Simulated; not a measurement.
# Hf: response to strain

Aim: deform Hf (equal xx and yy strain of -1 %) and compute stress, forces and field gradients with LAPW, PAW and all-electron datasets made for the crystal.

Computed with an electronic-structure code (DFT PBEsol, scalar-relativistic, unless a step's input says otherwise).

## 1. The system as given

Symmetry: Im-3m, No. 229, cubic system. The conventional cell has a = 3.610 Å, b = 3.610 Å, c = 3.610 Å, α = 90.00°, β = 90.00°, γ = 90.00°. Hf (site symmetry m-3m) is surrounded by 8 Hf at 3.13 Å.

As a file:

```cif
data_structure
_symmetry_space_group_name_H-M 'P 1'
_symmetry_Int_Tables_number 1
_cell_length_a 3.1264
_cell_length_b 3.1264
_cell_length_c 3.1264
_cell_angle_alpha 109.471
_cell_angle_beta 109.471
_cell_angle_gamma 109.471
_cell_volume 23.52
loop_
_atom_site_label
_atom_site_type_symbol
_atom_site_fract_x
_atom_site_fract_y
_atom_site_fract_z
_atom_site_occupancy
Hf1 Hf 0.00000 0.00000 0.00000 1
```

## 2. After the deformation

Space group Im-3m before, I4/mmm after.

## 3. Full-potential LAPW

Input file input.yaml:

```yaml
crystal:
  lattice:
    - [-1.78695, 1.78695, 1.805]
    - [1.78695, -1.78695, 1.805]
    - [1.78695, 1.78695, -1.805]
  atoms:
    - { symbol: Hf, position: [0.0, 0.0, 0.0] }
kpoints:
  mp_grid: { grid: [16, 16, 16] }
  band_path:
    path:
      - [0.0, 0.0, 0.0]
      - [0.0, 0.0, 0.5]
      - [0.25, 0.25, 0.25]
      - [0.0, 0.5, 0.0]
      - [0.0, 0.0, 0.0]
      - [0.5, 0.5, -0.5]
      - [0.495025, 0.504975, -0.495025]
      - [-0.495025, 0.495025, 0.495025]
      - [0.0, 0.0, 0.0]
    npoints: 5
scf:
  occupations: { method: fermi_dirac, width: 0.08 }
hamiltonian:
  xc: pbesol
  pseudopotentials: { kind: all_electron, lapw: { basis_error: 0.001 } }
output:
  forces: true
  stress: true
  eigenvalues: true
```

The run is started by

```bash
$ dft run input.yaml --threads 1 --pin off --max-ram 3072MiB --backend cpu --events-out ev --progress --plain --runs-dir out
```

Output, shortened:

```text
LAPW: plane waves up to 7.549 Å⁻¹, error target 1.0e-3 eV per atom; small_component_spin mean_spin; Hf in spheres of 1.553 Å, 36 of its electrons in bands, Dirac shells []
[...]
Pseudopotentials: kind: all_electron
Pseudopotential: Hf, LAPW, valence charge 36, Koelling and Harmon's equation, gaussian nucleus
Functional definition: PBEsol
[...]
Crystal: 1 atoms, lattice volume = 23.055 Å³
Basis set: ecut = 217.10442405681255 eV, 177 PW (Γ), exchange–correlation at level 2
Bands: 22, of which v1, the nominal top of the filled ones, is band 18 counted from 1 (17 counted from 0)
Symmetry: 16 space group operations
Space group: I4/mmm (ITA 139), of the structure as read, at distance tolerance 2.8e-5 Å
k-points: 349 of 4096
[...]
SCF iter   1: F=—  HF=-410126.859037 eV  |F-HF|=—  |Δ(HF+E_count)|=         —  Δρ=1.97e-2  dr2=8.00e-2  ethr=2.21e-4  ⟨swp⟩=2.8  Hψ=48765  notcnv=0
[...]
SCF iter   8: F=-410126.742289 eV  HF=-410126.742289 eV  |F-HF|=3.38e-9  |Δ(HF+E_count)|=   4.06e-8  Δρ=9.29e-6  dr2=1.12e-8  ethr=1.69e-9  ⟨swp⟩=2.0  Hψ=23234  notcnv=0
[...]
NSCF: frozen V_eff on 41 k-points
SCF converged after 8 iterations
Free energy (F): -410126.742289 eV
[...]
E sigma→0 (E₀):  -410126.721169 eV
Entropy (-TS):   -0.042238 eV (-42.238 meV/atom)
Fermi energy:    19.066896 eV
[...]
--- Forces (eV/Å), atoms counted from 1 ---
  atom   1  Hf    -0.00000000     0.00000000     0.00000000
[...]
--- Stress (GPa, compression-positive) ---
       -7.459185       0.000000       0.000000
        0.000000      -7.459185      -0.000000
        0.000000      -0.000000      -7.064881
  P = ⅓ Tr σ = -7.3278 GPa (-73.278 kbar)
--- Band table (eV; the first three rows and the last of 349) ---
  k-point 0: bands = ["-181.7814", "-181.7812", "-181.7806", "-181.7798", "-181.7798", "-42.5283", "-10.8181", "-10.8176", "-10.8176", "7.4942", "7.4947", "7.4947", "7.5591", "7.5610", "7.5610", "7.5889", "12.1293", "20.5083", "20.5083", "20.6146", "23.1764", "23.3235"]
[...]
```

Run time: 19 s. Hardware: 1 thread of Intel Xeon 6975P-C (Granite Rapids), shared host; peak memory 0.55 GiB.

This run gives: pressure -7.33 GPa; no gap.

## 4. PAW on the default files

Input file input.yaml:

```yaml
crystal:
  lattice:
    - [-1.78695, 1.78695, 1.805]
    - [1.78695, -1.78695, 1.805]
    - [1.78695, 1.78695, -1.805]
  atoms:
    - { symbol: Hf, position: [0.0, 0.0, 0.0] }
kpoints:
  mp_grid: { grid: [16, 16, 16] }
scf:
  occupations: { method: fermi_dirac, width: 0.08 }
hamiltonian:
  xc: pbesol
  pseudopotentials: { kind: paw }
output:
  forces: true
  stress: true
  eigenvalues: true
  efg: { contact_densities: true }
```

The run is started by

```bash
$ dft run input.yaml --threads 1 --pin off --max-ram 3072MiB --backend cpu --events-out ev --progress --plain --runs-dir out
```

Output, shortened:

```text
Hf: output.efg is read without spin–orbit coupling, which moves field gradients at and beside such atoms by some per cent and up to a factor of two; PAW files take it under magnetization.noncollinear and magnetization.spin_orbit
[...]
Pseudopotentials: kind: paw
Pseudopotential: Hf, paw, valence charge 26, recommended cutoff 420 eV (normal)
[... 1 set-up line as earlier in the session ...]
[...]
Crystal: 1 atoms, lattice volume = 23.055 Å³
Basis set: ecut = 420 eV, 431 PW (Γ), exchange–correlation on 48×48×48 points (8 copies of the dense FFT grid, shifted against one another)
Bands: 17, of which v1, the nominal top of the filled ones, is band 13 counted from 1 (12 counted from 0)
[... 2 set-up lines as earlier in the session ...]
k-points: 349 of 4096
[...]
SCF converged after 6 iterations
Free energy (F): -15597.835710 eV
[...]
E sigma→0 (E₀):  -15597.814588 eV
Entropy (-TS):   -0.042244 eV (-42.244 meV/atom)
Fermi energy:    18.758601 eV
[...]
--- Forces (eV/Å), atoms counted from 1 ---
  atom   1  Hf     0.00000000     0.00000000     0.00000000
[...]
--- Stress (GPa, compression-positive) ---
       -7.479598       0.000000       0.000000
        0.000000      -7.479598       0.000000
        0.000000       0.000000      -7.084228
  P = ⅓ Tr σ = -7.3478 GPa (-73.478 kbar)
--- PAW observables at the nuclei: V_zz in 10²¹ V/m², potentials from the cell's mean, atoms counted from 1 ---
  atom   1  Hf V_zz =    +0.049597   η = 0.0000   by run symmetry: allowed
            electrostatic potential = -14182.751378 V   contact ρ = 7519131.550931 e/Å³
--- Band table (eV; the first three rows and the last of 349) ---
  k-point 0: bands = ["-42.8320", "-11.1253", "-11.1248", "-11.1248", "7.1942", "7.1947", "7.1947", "7.2593", "7.2613", "7.2613", "7.2888", "11.8218", "20.2004", "20.2004", "20.3067", "22.8688", "23.0160"]
[...]
```

It took 4.4 s on 1 thread of Intel Xeon 6975P-C (Granite Rapids), shared host; peak memory 0.5 GiB.

Result: pressure -7.35 GPa; no gap; Vzz Hf 0.05 (η = 0.00) (10²¹ V/m²).

## 5. All-electron PAW on datasets made for the crystal

input.yaml, as its differences from that of step 4:

```diff
@@ -13,3 +13,3 @@
   xc: pbesol
-  pseudopotentials: { kind: paw }
+  pseudopotentials: { kind: all_electron, datasets: crystal }
 output:
```

The run is started by

```bash
$ dft run input.yaml --threads 1 --pin off --max-ram 3072MiB --backend cpu --events-out ev --progress --plain --runs-dir out
```

Output, shortened:

```text
[...]
band count auto-derived: 18 (N_el = 26.0; filled up to band 13; 17 by the electrons, moments and atoms)
Hf: output.efg is read without spin–orbit coupling, which moves field gradients at and beside such atoms by some per cent and up to a factor of two; PAW files take it under magnetization.noncollinear and magnetization.spin_orbit
[...]
[... 1 set-up line as earlier in the session ...]
Pseudopotential: Hf, paw, valence charge 26, recommended cutoff 400 eV (normal), Koelling and Harmon's equation, gaussian nucleus
[... 1 set-up line as earlier in the session ...]
[...]
Crystal: 1 atoms, lattice volume = 23.055 Å³
Basis set: ecut = 400 eV, 421 PW (Γ), exchange–correlation on 48×48×48 points (8 copies of the dense FFT grid, shifted against one another)
Bands: 18, of which v1, the nominal top of the filled ones, is band 13 counted from 1 (12 counted from 0)
[... 1 set-up line as earlier in the session ...]
[...]
Fermi energy:    19.066899 eV
[...]
  The terms above E_closure are by the made datasets' own strengths, without shells solved beside the bands.
--- Forces (eV/Å), atoms counted from 1 ---
  atom   1  Hf    -0.00000000    -0.00000000     0.00000000
[...]
--- Stress (GPa, compression-positive) ---
       -7.460820       0.000000       0.000000
        0.000000      -7.460820       0.000000
        0.000000       0.000000      -7.066369
  P = ⅓ Tr σ = -7.3293 GPa (-73.293 kbar)
--- PAW observables at the nuclei: V_zz in 10²¹ V/m², potentials from the cell's mean, atoms counted from 1 ---
  atom   1  Hf V_zz =    +0.055513   η = 0.0000   by run symmetry: allowed
            electrostatic potential = -14180.054305 V   contact ρ = 7515618.981203 e/Å³
--- Band table (eV; the first three rows and the last of 349) ---
  k-point 0: bands = ["-42.5282", "-10.8181", "-10.8176", "-10.8176", "7.4943", "7.4948", "7.4948", "7.5592", "7.5611", "7.5611", "7.5889", "12.1292", "20.5083", "20.5083", "20.6146", "23.1764"]
[...]
```

Run time: 16 s. Hardware: 1 thread of Intel Xeon 6975P-C (Granite Rapids), shared host; peak memory 0.76 GiB.

This run gives: pressure -7.33 GPa; no gap; Vzz Hf 0.06 (η = 0.00) (10²¹ V/m²).

## 6. Stress and forces compared

Stress (GPa, compression positive):

```csv
method,xx,yy,zz,yz,xz,xy
LAPW,-7.46,-7.46,-7.06,0.00,0.00,0.00
PAW,-7.48,-7.48,-7.08,0.00,0.00,0.00
crystal datasets,-7.46,-7.46,-7.07,0.00,0.00,0.00
```

```
          method  pressure (GPa)  Vzz Hf (10²¹ V/m²)  SCF cycles, all passes
            LAPW           -7.33                   –                       8
             PAW           -7.35                0.05                       6
crystal datasets           -7.33                0.06                       9
```

## 7. Outcome

```
                                 quantity                                              value
                                 pressure  LAPW -7.33, PAW -7.35, crystal datasets -7.33 GPa
largest shear or deviatoric stress (LAPW)                                           0.26 GPa
```

**Reading.** The largest part of the stress beyond the pressure is 0.26 GPa in size, in the zz component. No run of the undeformed cell stands beside it, so the pressure holds what the given cell had before the change. PAW: stress within 0.02 GPa of LAPW. Crystal datasets: stress within 0.01 GPa of LAPW. Spin-orbit coupling is left out, though the cell holds Hf; in elements this heavy it can shift bands and gaps by tenths of an eV.
